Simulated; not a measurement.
# Bi³⁺ in [Hg]: an all-electron calculation

What are the levels of the bismuth ion Bi3+, how large are its shells, and how does its energy divide?

Method: non-relativistic Kohn-Sham, PBE, spin-unpolarised, spherical densities, point nucleus. Code: a radial shooting solver on a logarithmic mesh, Libxc functionals.

### 1 The system

```
element       : bismuth (Z = 83)
charge        : +3
electrons     : 80
configuration : [Hg]
```

Outer shells as boxes (Hund's rule):

Bi³⁺
```
[Xe] core
4f [↑↓][↑↓][↑↓][↑↓][↑↓][↑↓][↑↓]
5d [↑↓][↑↓][↑↓][↑↓][↑↓]
6s [↑↓]
```

### 2 The run

Settings of this run:

```text
Z 83
configuration [Hg] 6p0 7s0
relativity non-relativistic
functional pbe,pbe
spin unpolarised
nucleus point
```

Run with:

```
> python run_ks.py task.json out
```

The same process makes all the runs of this session.

Q: Predict the outcome of this run.

As calculated:

```
                        quantity                value
                    total energy  -20097.5637 hartree
exchange-correlation share of it               1.84 %
                            −T/E               0.9998
          highest occupied level       6s, -35.448 eV
    most extended occupied level  6s, <r> = 2.23 bohr
 radius at density 0.001 e/bohr³            3.66 bohr
    maxima of the radial density                    4
         ionisation energy, NIST       45.4 (exp.) eV
```

What this shows: The radial density shows 4 maxima for 6 occupied principal shells; where shells overlap, one shows as a shoulder or not at all. The ratio −T/E is 0.9998; for a non-relativistic Coulomb system it is 1 up to the kinetic part of correlation. The top level binds by 35.448 eV, 78 % of the NIST ionisation energy of 45.4 eV; the potential of a semilocal functional falls off too fast, so its top eigenvalue is too shallow. Relativity is left out here, which matters for elements this heavy.

**Sources of the measured values.**

NIST reports: ionisation energy of Bi³⁺ 45.37 ± 0.06 eV.

The run behind this took 0.18 s on one thread (processor not recorded).
